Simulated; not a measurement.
# Cl⁺ in [Ne] 3s2 3p4: an all-electron calculation

What are the levels of the chlorine ion Cl+, how large are its shells, and how does its energy divide?

Method: scalar-relativistic Kohn-Sham, BLYP, spin-polarised, spherical densities, finite nucleus; open shells are filled with parallel spins first. Code: a radial shooting solver on a logarithmic mesh, Libxc functionals.

## 1. The system

```
element            : chlorine (Z = 17)
charge             : +1
electrons          : 16
configuration      : [Ne] 3s2 3p4
nuclear rms radius : 3.3654 fm
```

The outer shells:

Cl⁺
```
[Ne] core
3s [↑↓]
3p [↑↓][↑ ][↑ ]
```

## 2. The run

Input:

```text
Z 17
configuration [Ne] 3s2 3p4 4s0 3d0 4p0 4f0
relativity scalar-relativistic
functional b88,lyp
spin polarised
nucleus finite rms 3.3654 fm
c 137.035999084
```

Run with:

```bash
$ python run_ks.py task.json out
```

All runs below come from this command, one after another.

Q: Predict the outcome of this run.

As calculated:

```
                        quantity                     value
                    total energy        -461.16085 hartree
exchange-correlation share of it                    6.06 %
                            −T/E                    1.0046
          highest occupied level       3p down, -18.121 eV
    most extended occupied level  3p down, <r> = 1.73 bohr
 radius at density 0.001 e/bohr³                 3.57 bohr
    maxima of the radial density                         3
         ionisation energy, NIST          23.814 (exp.) eV
```

What this shows: The radial density shows 3 maxima for 3 occupied principal shells. −T/E is 1.005: with relativity the kinetic term as defined here no longer equals −E. The top level binds by 18.121 eV, 76 % of the NIST ionisation energy of 23.814 eV; the potential of a semilocal functional falls off too fast, so its top eigenvalue is too shallow. Open shells are spherical and high-spin; term and fine-structure splittings are not resolved.

**Sources of the measured values.**

From NIST: ionisation energy of Cl⁺ 23.8136 eV.

Time and hardware: the run behind this took 0.22 s on one thread (processor not recorded).
